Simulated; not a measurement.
# MgO: optics and band edges, part 2 of 3

Aim: levels on a fine mesh, and what follows from them: optical spectra of independent particles, band edges or the Fermi surface. Runs: cell and atoms relaxed (PAW); reference run (PAW); unstrained (PAW); all lengths changed by -0.5 % (PAW); all lengths changed by +0.5 % (PAW); z strained by -0.5 %, x and y held (PAW); z strained by +0.5 %, x and y held (PAW); equal xy, yz and zx engineering shears of -0.5 % (PAW); equal xy, yz and zx engineering shears of +0.5 % (PAW); atom 1 moved by (0.010, 0.010, 0.010) Å (PAW); atom 1 moved by (-0.010, -0.010, -0.010) Å (PAW).

DFT PBEsol. Earlier steps stand in the parts before.

**3. Reference run, fine mesh, PAW**

The COD entry's cell or inner coordinates are ideal or old and differ from later refinements, so a difference from it is no clean test against experiment.

input.yaml

```yaml
crystal:
  lattice:
    - [0.0, 2.10714012571, 2.10714012571]
    - [2.10714012571, 0.0, 2.10714012571]
    - [2.10714012571, 2.10714012571, 0.0]
  atoms:
    - { symbol: Mg, position: [0.0, 0.0, 0.0] }
    - { symbol: O, position: [0.5, 0.5, 0.5] }
kpoints:
  mp_grid: { grid: [10, 10, 10] }
scf:
  occupations: { method: fixed }
hamiltonian:
  xc: pbesol
  pseudopotentials: { kind: paw }
output:
  forces: true
  stress: true
  eigenvalues: true
  eigenstates:
    nscf_kmesh: { grid: [16, 16, 16] }
    de_dk: true
    e_range: [-9, 14.61873791847]
  optics:
    e_range: [0, 30]
    de: 0.2
    sigma: 0.1
    bands: { spectra_wanted_up_to: 30 }
    nscf_kmesh: { grid: [16, 16, 16] }
checkpoint:
  write: ck
  write_wavefunctions: false
```

Run with:

```
> dft run input.yaml --threads 1 --pin off --max-ram 3072MiB --backend cpu --events-out ev --progress --plain --runs-dir out
```

The program printed:

```text
[... 7 set-up lines as earlier in the session ...]
Crystal: 2 atoms, lattice volume = 18.712 Å³
Basis set: ecut = 420 eV, 339 PW (Γ), exchange–correlation on 40×40×40 points (8 copies of the dense FFT grid, shifted against one another)
Bands: 12, of which v1, the nominal top of the filled ones, is band 8 counted from 1 (7 counted from 0)
[... 2 set-up lines as earlier in the session ...]
k-points: 47 of 1000
[... 10 set-up lines as earlier in the session ...]
SCF iter   1: F=—  HF=-2475.881011 eV  |F-HF|=—  |Δ(HF+E_count)|=         —  Δρ=1.46e-2  dr2=3.17e-2  ethr=1.77e-3  ⟨swp⟩=4.6  Hψ=2941  notcnv=0  defer=84
preconditioner: auto → none  [insulator: Δε(μ)=4.494 eV  Ē_g=18.273 eV  n_scr=8 (ndim 8)  ℏωp=24.3 eV  f_vac=0.000  ε∞_Penn≈2.8]
SCF iter   2: F=—  HF=-2475.873297 eV  |F-HF|=—  |Δ(HF+E_count)|=   7.71e-3  Δρ=6.95e-3  dr2=5.91e-3  ethr=1.98e-4  ⟨swp⟩=2.1  Hψ=1156  notcnv=0  defer=92
SCF iter   3: F=—  HF=-2475.871429 eV  |F-HF|=—  |Δ(HF+E_count)|=   1.87e-3  Δρ=8.58e-4  dr2=7.02e-5  ethr=3.69e-5  ⟨swp⟩=2.0  Hψ=794  notcnv=0  defer=92
SCF iter   4: F=—  HF=-2475.871397 eV  |F-HF|=—  |Δ(HF+E_count)|=   3.21e-5  Δρ=1.38e-4  dr2=1.64e-6  ethr=4.39e-7  ⟨swp⟩=2.0  Hψ=777  notcnv=0  defer=71
SCF iter   5: F=—  HF=-2475.871398 eV  |F-HF|=—  |Δ(HF+E_count)|=   1.21e-6  Δρ=2.03e-5  dr2=3.00e-8  ethr=1.03e-8  ⟨swp⟩=2.4  Hψ=821  notcnv=0
SCF iter   6: F=—  HF=-2475.871398 eV  |F-HF|=—  |Δ(HF+E_count)|=   1.95e-8  Δρ=2.62e-6  dr2=3.67e-10  ethr=1.87e-10  ⟨swp⟩=2.0  Hψ=805  notcnv=0
SCF iter   7: F=—  HF=-2475.871398 eV  |F-HF|=—  |Δ(HF+E_count)|=  5.14e-10  Δρ=4.82e-7  dr2=2.13e-11  ethr=1.00e-12  ⟨swp⟩=7.9  Hψ=3057  notcnv=0
SCF iter   8: F=-2475.871398 eV  HF=-2475.871398 eV  |F-HF|=9.09e-13  |Δ(HF+E_count)|=  8.19e-12  Δρ=5.61e-8  dr2=2.62e-13  ethr=1.00e-12  ⟨swp⟩=5.0  Hψ=2057  notcnv=0
SCF 1 converged in 8 iterations: F = -2475.871398 eV  dr2 = 2.62e-13
NSCF: frozen V_eff on 145 k-points
Optics k sum: 0 of 145 k-points
[...]
NSCF: frozen V_eff on 145 k-points
output.optics: what the bands over the 26 summed would add to eps1, eps2 and the energy-loss function is held between a lower and an upper bound (5 Lanczos steps). eps1, eps2 and their loss function (loss_summed_bands) are given on every row as the summed bands alone make them. Along an axis, on a row where the two bounds hold the loss function to about 1 % of the greater of itself and 0.5 % of |1/eps|, its cell (loss_completed) is given, with the completed eps1 and eps2 that it is formed of (a cell that is left empty reads nan in the table and null in the record). The two bounds hold it so along every axis on all 151 rows up to 30.000 eV. The run works to bound the rows up to 30.000 eV and no higher ones: a peak of the loss function over that energy may be left empty with no warning. To have the run work for it, set output.optics.bands.spectra_wanted_up_to to a higher energy. perfect_screening_sum, loss_f_sum_n_eff and, beside carriers, perfect_screening_limit are those of loss_summed_bands: over the bounded function the two sums would run over rows that are not all bounded, and lack what the bands left out lay past the top of the energy grid. Bounded is said of the bands left out alone, which are those that the basis at basis.ecutwfc holds: it says nothing of that cutoff, of the k-point mesh, of what the sum inside its cells errs by (eps2_relative_error), of the factors of all_electron_strengths, nor of how far the SCF is converged. The bands left out are taken at the k-points, and what their mean over the points' cells stands off that by is in neither bound: the run's estimate of it, which the test of a row counts in, is 0.02 % of |eps| at the most among the values given; where the mean stood off by over 0.5 % the points' spread read 0.1 to 3 times that
SCF converged after 8 iterations
Free energy (F): -2475.871398 eV
Harris-Foulkes:  -2475.871398 eV  (|F-HF|=9.09e-13)
Internal energy: -2475.871398 eV  (E = F + TS)
E sigma→0 (E₀):  -2475.871398 eV
Fermi energy:    7.994002 eV
--- Per-component energies (eV) ---
  E_band       = -292.443191
  E_kinetic    = 254.938761
  E_local      = -1601.970530  (includes V_loc(G=0)·N_el)
  E_nonlocal   = 143.744928
  E_hartree    = 552.995713
  E_xc         = -103.899119
  E_vxc        = -133.875259  (∫ρ·V_xc dr)
  E_paw        = -433.089804  (= ΣΔE_a)
  E_vpaw       = -61.275045  (= ΣTr[D̂ρ^β])
  E_aug_tail   = 0.002515  (compensation charges beyond the density's cutoff)
  E_ewald      = -1288.688014
  E_core_change = 0.094150  (= ΣΔE_core)
  E_smearing   = -0.000000  (= −TS)
  E_closure    = -0.000000  (closes the sum)
  Σ components = -2475.871398   (vs F -2475.871398, Δ=0.00e0)
--- Forces (eV/Å), atoms counted from 1 ---
  atom   1  Mg    -0.00000000     0.00000000     0.00000000
  atom   2  O      0.00000000    -0.00000000     0.00000000
  max |Σ_I F_I| component: 1.95e-29 eV/Å
--- Stress (GPa, compression-positive) ---
       -0.018667       0.000000      -0.000000
        0.000000      -0.018667       0.000000
        0.000000      -0.000000      -0.018667
  P = ⅓ Tr σ = -0.0187 GPa (-0.187 kbar)
--- Band table (eV; the first three rows and the last of 47) ---
  k-point 0: bands = ["-63.8650", "-30.7797", "-30.7797", "-30.7797", "-9.1924", "7.9940", "7.9940", "7.9940", "12.6127", "23.6599", "23.6599", "23.6599"]
  k-point 1: bands = ["-63.8642", "-30.7883", "-30.7806", "-30.7806", "-9.0815", "7.3317", "7.9261", "7.9261", "13.2470", "22.3823", "23.8979", "23.8979"]
  k-point 2: bands = ["-63.8620", "-30.8107", "-30.7828", "-30.7828", "-8.7768", "5.9976", "7.7539", "7.7539", "14.4407", "20.8646", "24.3783", "24.3783"]
  k-point 46: bands = ["-63.8532", "-30.8392", "-30.8251", "-30.8112", "-7.5646", "4.6327", "5.4449", "6.2460", "18.8455", "19.7250", "20.0332", "23.7834"]
--- Fermi surface from the table of eigenstates not read: on its mesh, or on one of the eight of every second point, the electrons fill whole bands (an insulator's do; a metal wants a denser output.eigenstates.nscf_kmesh) ---
```

Run time: 18 s. Hardware: 1 thread of Arm Neoverse V1, shared host; peak memory 0.64 GiB.

Dielectric function (mesh 16×16×16, lines of 0.1 eV; smoothed further over energy, so single values depart from the program's file; independent particles, no excitons); n, R and the loss function are for light polarised along x:

| E (eV) | Re εxx | Im εxx | n | R | loss |
| --- | --- | --- | --- | --- | --- |
| 1.0 | 3.35 | 0.00 | 1.83 | 0.086 | 0.000 |
| 2.2 | 3.44 | 0.00 | 1.86 | 0.090 | 0.000 |
| 3.4 | 3.66 | 0.00 | 1.91 | 0.098 | 0.000 |
| 4.6 | 4.38 | 0.08 | 2.09 | 0.125 | 0.004 |
| 5.8 | 4.31 | 0.94 | 2.09 | 0.129 | 0.048 |
| 7.0 | 4.45 | 1.30 | 2.13 | 0.139 | 0.061 |
| 8.2 | 5.34 | 2.41 | 2.37 | 0.183 | 0.070 |
| 9.4 | 3.26 | 3.09 | 1.97 | 0.165 | 0.153 |
| 10.6 | 4.64 | 4.82 | 2.38 | 0.235 | 0.108 |
| 11.8 | 0.61 | 3.40 | 1.42 | 0.220 | 0.285 |
| 13.0 | 0.34 | 2.74 | 1.24 | 0.203 | 0.360 |
| 14.2 | 1.26 | 2.61 | 1.44 | 0.149 | 0.310 |
| 15.4 | -0.08 | 3.60 | 1.33 | 0.268 | 0.278 |
| 16.6 | -0.25 | 2.70 | 1.11 | 0.252 | 0.368 |
| 17.8 | -0.37 | 2.89 | 1.13 | 0.268 | 0.341 |
| 19.0 | -0.78 | 0.88 | 0.45 | 0.419 | 0.637 |
| 20.2 | -0.03 | 0.61 | 0.54 | 0.198 | 1.649 |
| 21.4 | -0.16 | 0.61 | 0.49 | 0.254 | 1.522 |
| 22.6 | 0.09 | 0.43 | 0.52 | 0.166 | 2.212 |
| 23.8 | 0.25 | 0.31 | 0.57 | 0.101 | 1.926 |
| 25.0 | 0.40 | 0.25 | 0.66 | 0.056 | 1.151 |
| 26.2 | 0.50 | 0.20 | 0.72 | 0.032 | 0.691 |
| 27.4 | 0.65 | 0.17 | 0.81 | 0.014 | 0.388 |
| 28.6 | 0.69 | 0.20 | 0.84 | 0.012 | 0.387 |
| 29.8 | 0.82 | 0.37 | 0.93 | 0.012 | 0.456 |

On the fine mesh the gap is 4.619 eV and the least direct gap 4.619 eV.

**4. Reference run, band extrema, PAW**

input.yaml

```yaml
crystal:
  lattice:
    - [0.0, 2.10714012571, 2.10714012571]
    - [2.10714012571, 0.0, 2.10714012571]
    - [2.10714012571, 2.10714012571, 0.0]
  atoms:
    - { symbol: Mg, position: [0.0, 0.0, 0.0] }
    - { symbol: O, position: [0.5, 0.5, 0.5] }
kpoints:
  mp_grid: { grid: [10, 10, 10] }
scf:
  occupations: { method: fixed }
hamiltonian:
  xc: pbesol
  pseudopotentials: { kind: paw }
output:
  eigenstates:
    kpoints:
      - [0.0, 0.0, 0.0]
      - [0.0, 0.001676809, 0.001676809]
      - [0.0, 0.003353618, 0.003353618]
      - [0.0, 0.006707235, 0.006707235]
      - [0.001676809, 0.0, 0.001676809]
      - [0.003353618, 0.0, 0.003353618]
      - [0.006707235, 0.0, 0.006707235]
      - [0.001676809, 0.001676809, 0.0]
      - [0.003353618, 0.003353618, 0.0]
      - [0.006707235, 0.006707235, 0.0]
      - [0.001185683, 0.001185683, 0.002371366]
      - [0.002371366, 0.002371366, 0.004742732]
      - [0.004742732, 0.004742732, 0.009485463]
      - [0.001936212, 0.001936212, 0.001936212]
      - [0.003872424, 0.003872424, 0.003872424]
      - [0.007744848, 0.007744848, 0.007744848]
      - [-0.000684554, -0.000684554, 0.001369109]
      - [-0.001369109, -0.001369109, 0.002738217]
      - [-0.002738217, -0.002738217, 0.005476435]
      - [0.0, 0.0, 0.0]
      - [0.0, 0.001676809, 0.001676809]
      - [0.0, 0.003353618, 0.003353618]
      - [0.0, 0.006707235, 0.006707235]
      - [0.001676809, 0.0, 0.001676809]
      - [0.003353618, 0.0, 0.003353618]
      - [0.006707235, 0.0, 0.006707235]
      - [0.001676809, 0.001676809, 0.0]
      - [0.003353618, 0.003353618, 0.0]
      - [0.006707235, 0.006707235, 0.0]
      - [0.001185683, 0.001185683, 0.002371366]
      - [0.002371366, 0.002371366, 0.004742732]
      - [0.004742732, 0.004742732, 0.009485463]
      - [0.001936212, 0.001936212, 0.001936212]
      - [0.003872424, 0.003872424, 0.003872424]
      - [0.007744848, 0.007744848, 0.007744848]
      - [-0.000684554, -0.000684554, 0.001369109]
      - [-0.001369109, -0.001369109, 0.002738217]
      - [-0.002738217, -0.002738217, 0.005476435]
    de_dk: true
    e_range: [-3, 7.618734642681]
checkpoint:
  read: ck
  post_process_only: true
```

Run with:

```
> dft run input.yaml --threads 1 --pin off --max-ram 3072MiB --backend cpu --events-out ev --progress --plain --runs-dir out
```

The program printed, cut to the lines that bear on the results:

```text
basis.xc_grid: this run sums the functional at the earlier run's level, 2; the deck as this run reads it gives 1
[...]
[... 4 set-up lines as earlier in the session ...]
[...]
Crystal: 2 atoms, lattice volume = 18.712 Å³
[...]
Frozen density: held to its close (this run's Kohn–Sham map moves it by 1.002 times the closing residual that it is held to, a close tighter than 2.5e-8 e/Å³ being held as that figure; up to 4 times is held)
Free energy (F): -2475.871398 eV
[...]
E sigma→0 (E₀):  -2475.871398 eV
Fermi energy:    7.994002 eV
[...]
--- Band table (eV; the first three rows and the last of 47) ---
  k-point 0: bands = ["-63.8650", "-30.7797", "-30.7797", "-30.7797", "-9.1924", "7.9940", "7.9940", "7.9940", "12.6127", "23.6599", "23.6599", "23.6599"]
[...]
```

Run time: 1.2 s. Hardware: 1 thread of Arm Neoverse V1, shared host; peak memory 0.22 GiB.

Band extrema and masses (electron masses, negative for holes; branches count from the edge):

| side | k | valleys | level (eV) | direction | branch | mass |
| --- | --- | --- | --- | --- | --- | --- |
| conduction | Γ | 1 | 4.619 | 100 | 1 | 0.340 |
| conduction | Γ | 1 | 4.619 | 010 | 1 | 0.340 |
| conduction | Γ | 1 | 4.619 | 001 | 1 | 0.340 |
| conduction | Γ | 1 | 4.619 | 110 | 1 | 0.340 |
| conduction | Γ | 1 | 4.619 | 111 | 1 | 0.340 |
| valence | Γ | 1 | 0.000 | 100 | 1 | -2.083 |
| valence | Γ | 1 | 0.000 | 100 | 2 | -2.083 |
| valence | Γ | 1 | 0.000 | 100 | 3 | -0.381 |
| valence | Γ | 1 | 0.000 | 010 | 1 | -2.083 |
| valence | Γ | 1 | 0.000 | 010 | 2 | -2.083 |
| valence | Γ | 1 | 0.000 | 010 | 3 | -0.381 |
| valence | Γ | 1 | 0.000 | 001 | 1 | -2.083 |
| valence | Γ | 1 | 0.000 | 001 | 2 | -2.083 |
| valence | Γ | 1 | 0.000 | 001 | 3 | -0.381 |
| valence | Γ | 1 | 0.000 | 110 | 1 | -5.656 |
| valence | Γ | 1 | 0.000 | 110 | 2 | -2.083 |
| valence | Γ | 1 | 0.000 | 110 | 3 | -0.342 |
| valence | Γ | 1 | 0.000 | 111 | 1 | -3.598 |
| valence | Γ | 1 | 0.000 | 111 | 2 | -3.598 |
| valence | Γ | 1 | 0.000 | 111 | 3 | -0.330 |

**5. Unstrained, PAW**

input.yaml

```yaml
crystal:
  lattice:
    - [0.0, 2.10714012571, 2.10714012571]
    - [2.10714012571, 0.0, 2.10714012571]
    - [2.10714012571, 2.10714012571, 0.0]
  atoms:
    - { symbol: Mg, position: [0.0, 0.0, 0.0] }
    - { symbol: O, position: [0.5, 0.5, 0.5] }
kpoints:
  mp_grid: { grid: [10, 10, 10] }
scf:
  occupations: { method: fixed }
  convergence: { dr2_threshold: 1.0e-10 }
hamiltonian:
  xc: pbesol
  pseudopotentials: { kind: paw }
output:
  forces: true
  stress: true
  eigenstates:
    kpoints:
      - [0.0, 0.0, 0.0]
      - [-0.5, 0.0, -0.5]
      - [0.0, -0.5, -0.5]
      - [-0.5, -0.5, 0.0]
      - [-0.5, 0.0, 0.0]
      - [0.0, -0.5, 0.0]
      - [0.0, 0.0, -0.5]
      - [-0.5, -0.5, -0.5]
  eigenvalues: true
```

Run with:

```
> dft run input.yaml --threads 1 --pin off --max-ram 3072MiB --backend cpu --events-out ev --progress --plain --runs-dir out
```

The program printed, cut to the lines that bear on the results:

```text
[...]
[... 4 set-up lines as earlier in the session ...]
[...]
Crystal: 2 atoms, lattice volume = 18.712 Å³
Basis set: ecut = 420 eV, 339 PW (Γ), exchange–correlation on 40×40×40 points (8 copies of the dense FFT grid, shifted against one another)
[...]
  atom   2  O      0.00000000    -0.00000000    -0.00000000
[...]
--- Stress (GPa, compression-positive) ---
       -0.018642      -0.000000      -0.000000
       -0.000000      -0.018642      -0.000000
       -0.000000      -0.000000      -0.018642
  P = ⅓ Tr σ = -0.0186 GPa (-0.186 kbar)
--- Band table (eV; the first three rows and the last of 47) ---
  k-point 0: bands = ["-63.8650", "-30.7797", "-30.7797", "-30.7797", "-9.1924", "7.9940", "7.9940", "7.9940", "12.6127", "23.6599", "23.6599", "23.6599"]
[...]
```

Wall time 1.2 s (1 thread of Arm Neoverse V1, shared host); peak memory 0.24 GiB.

Gap on the 10×10×10 mesh: 4.6187 eV.

**6. All lengths changed by -0.5 %, PAW**

Changes to input.yaml since step 5:

```diff
@@ -2,5 +2,5 @@
   lattice:
-    - [0.0, 2.10714012571, 2.10714012571]
-    - [2.10714012571, 0.0, 2.10714012571]
-    - [2.10714012571, 2.10714012571, 0.0]
+    - [0.0, 2.09660442508, 2.09660442508]
+    - [2.09660442508, 0.0, 2.09660442508]
+    - [2.09660442508, 2.09660442508, 0.0]
   atoms:
```

Run with:

```
> dft run input.yaml --threads 1 --pin off --max-ram 3072MiB --backend cpu --events-out ev --progress --plain --runs-dir out
```

The program printed, cut to the lines that bear on the results:

```text
[...]
[... 4 set-up lines as earlier in the session ...]
[...]
Crystal: 2 atoms, lattice volume = 18.432 Å³
Basis set: ecut = 420 eV, 339 PW (Γ), exchange–correlation on 40×40×40 points (8 copies of the dense FFT grid, shifted against one another)
[...]
  atom   2  O      0.00000000    -0.00000000    -0.00000000
[...]
--- Stress (GPa, compression-positive) ---
        2.424867      -0.000000      -0.000000
       -0.000000       2.424867       0.000000
        0.000000      -0.000000       2.424867
  P = ⅓ Tr σ = 2.4249 GPa (24.249 kbar)
--- Band table (eV; the first three rows and the last of 47) ---
  k-point 0: bands = ["-63.6261", "-30.5392", "-30.5392", "-30.5392", "-9.0825", "8.1817", "8.1817", "8.1817", "12.9462", "23.9317", "23.9317", "23.9317"]
[...]
```

Run time: 1.2 s. Hardware: 1 thread of Arm Neoverse V1, shared host; peak memory 0.24 GiB.

Gap on the 10×10×10 mesh: 4.7645 eV.

**7. All lengths changed by +0.5 %, PAW**

Changes to input.yaml since step 6:

```diff
@@ -2,5 +2,5 @@
   lattice:
-    - [0.0, 2.09660442508, 2.09660442508]
-    - [2.09660442508, 0.0, 2.09660442508]
-    - [2.09660442508, 2.09660442508, 0.0]
+    - [0.0, 2.11767582634, 2.11767582634]
+    - [2.11767582634, 0.0, 2.11767582634]
+    - [2.11767582634, 2.11767582634, 0.0]
   atoms:
```

Run with:

```
> dft run input.yaml --threads 1 --pin off --max-ram 3072MiB --backend cpu --events-out ev --progress --plain --runs-dir out
```

The program printed, cut to the lines that bear on the results:

```text
[...]
[... 4 set-up lines as earlier in the session ...]
[...]
Crystal: 2 atoms, lattice volume = 18.994 Å³
Basis set: ecut = 420 eV, 339 PW (Γ), exchange–correlation on 48×48×48 points (8 copies of the dense FFT grid, shifted against one another)
[...]
  atom   2  O      0.00000000    -0.00000000    -0.00000000
[...]
--- Stress (GPa, compression-positive) ---
       -2.299912       0.000000      -0.000000
       -0.000000      -2.299912       0.000000
       -0.000000       0.000000      -2.299912
  P = ⅓ Tr σ = -2.2999 GPa (-22.999 kbar)
--- Band table (eV; the first three rows and the last of 47) ---
  k-point 0: bands = ["-64.1007", "-31.0168", "-31.0168", "-31.0168", "-9.3003", "7.8103", "7.8103", "7.8103", "12.2867", "23.3922", "23.3922", "23.3922"]
[...]
```

It took 1.3 s on 1 thread of Arm Neoverse V1, shared host; peak memory 0.25 GiB.

Gap on the 10×10×10 mesh: 4.4764 eV.

**8. Z strained by -0.5 %, x and y held, PAW**

Changes to input.yaml since step 7:

```diff
@@ -2,5 +2,5 @@
   lattice:
-    - [0.0, 2.11767582634, 2.11767582634]
-    - [2.11767582634, 0.0, 2.11767582634]
-    - [2.11767582634, 2.11767582634, 0.0]
+    - [0.0, 2.10714012571, 2.09660442508]
+    - [2.10714012571, 0.0, 2.09660442508]
+    - [2.10714012571, 2.10714012571, 0.0]
   atoms:
```

Run with:

```
> dft run input.yaml --threads 1 --pin off --max-ram 3072MiB --backend cpu --events-out ev --progress --plain --runs-dir out
```

The program printed, cut to the lines that bear on the results:

```text
[...]
[... 4 set-up lines as earlier in the session ...]
[...]
Crystal: 2 atoms, lattice volume = 18.618 Å³
Basis set: ecut = 420 eV, 339 PW (Γ), exchange–correlation on 40×40×40 points (8 copies of the dense FFT grid, shifted against one another)
[...]
  atom   2  O      0.00000000     0.00000000     0.00000000
[...]
--- Stress (GPa, compression-positive) ---
        0.434993       0.000000       0.000000
        0.000000       0.434993       0.000000
        0.000000       0.000000       1.492324
  P = ⅓ Tr σ = 0.7874 GPa (7.874 kbar)
--- Band table (eV; the first three rows and the last of 102) ---
  k-point 0: bands = ["-63.7855", "-30.7005", "-30.7005", "-30.6979", "-9.1560", "8.0489", "8.0598", "8.0598", "12.7230", "23.7327", "23.7327", "23.7859"]
[...]
```

It took 2 s on 1 thread of Arm Neoverse V1, shared host; peak memory 0.26 GiB.

Gap on the 10×10×10 mesh: 4.6632 eV.

**9. Z strained by +0.5 %, x and y held, PAW**

Changes to input.yaml since step 8:

```diff
@@ -2,4 +2,4 @@
   lattice:
-    - [0.0, 2.10714012571, 2.09660442508]
-    - [2.10714012571, 0.0, 2.09660442508]
+    - [0.0, 2.10714012571, 2.11767582634]
+    - [2.10714012571, 0.0, 2.11767582634]
     - [2.10714012571, 2.10714012571, 0.0]
```

Run with:

```
> dft run input.yaml --threads 1 --pin off --max-ram 3072MiB --backend cpu --events-out ev --progress --plain --runs-dir out
```

The program printed, cut to the lines that bear on the results:

```text
[...]
[... 4 set-up lines as earlier in the session ...]
[...]
Crystal: 2 atoms, lattice volume = 18.805 Å³
Basis set: ecut = 420 eV, 339 PW (Γ), exchange–correlation on 40×40×40 points (8 copies of the dense FFT grid, shifted against one another)
[...]
  atom   2  O      0.00000000    -0.00000000    -0.00000000
[...]
--- Stress (GPa, compression-positive) ---
       -0.462304       0.000000      -0.000000
        0.000000      -0.462304      -0.000000
       -0.000000      -0.000000      -1.436693
  P = ⅓ Tr σ = -0.7871 GPa (-7.871 kbar)
--- Band table (eV; the first three rows and the last of 102) ---
  k-point 0: bands = ["-63.9437", "-30.8606", "-30.8580", "-30.8580", "-9.2286", "7.9287", "7.9287", "7.9396", "12.5032", "23.5354", "23.5882", "23.5882"]
[...]
```

Wall time 2 s (1 thread of Arm Neoverse V1, shared host); peak memory 0.26 GiB.

Gap on the 10×10×10 mesh: 4.5636 eV.

**10. Equal xy, yz and zx engineering shears of -0.5 %, PAW**

Changes to input.yaml since step 9:

```diff
@@ -2,5 +2,5 @@
   lattice:
-    - [0.0, 2.10714012571, 2.11767582634]
-    - [2.10714012571, 0.0, 2.11767582634]
-    - [2.10714012571, 2.10714012571, 0.0]
+    - [-0.01053570063, 2.1018722754, 2.1018722754]
+    - [2.1018722754, -0.01053570063, 2.1018722754]
+    - [2.1018722754, 2.1018722754, -0.01053570063]
   atoms:
@@ -29,2 +29,4 @@
       - [-0.5, -0.5, -0.5]
-  eigenvalues: true
+relax:
+  f_tol: 0.002
+  max_steps: 30
```

Run with:

```
> dft run input.yaml --threads 1 --pin off --max-ram 3072MiB --backend cpu --events-out ev --progress --plain --runs-dir out
```

The program printed, cut to the lines that bear on the results:

```text
[...]
[... 4 set-up lines as earlier in the session ...]
[...]
Crystal: 2 atoms, lattice volume = 18.711 Å³
Basis set: ecut = 420 eV, 339 PW (Γ), exchange–correlation on 40×40×40 points (8 copies of the dense FFT grid, shifted against one another)
[...]
  k-point 0: bands = ["-63.8650", "-30.7815", "-30.7788", "-30.7788", "-9.1921", "7.9760", "7.9760", "8.0316", "12.6124", "23.5870", "23.5870", "23.8092"]
[...]
--- Relaxed structure (1 steps of the walk, 1 accepted, 0 SCFs on fresh bases) ---
  F+E_penalty+E_count = -2475.87075438 eV   max|allowed force component| = 5.022e-29 eV/Å
  atoms:
    - { symbol: Mg, position: [0.0, 0.0, 0.0] }
    - { symbol: O, position: [0.49999999999999994, 0.49999999999999994, 0.49999999999999994] }
```

It took 2.5 s on 1 thread of Arm Neoverse V1, shared host; peak memory 0.28 GiB.

Gap on the 10×10×10 mesh: 4.5808 eV.

[end of part 2 of 3]
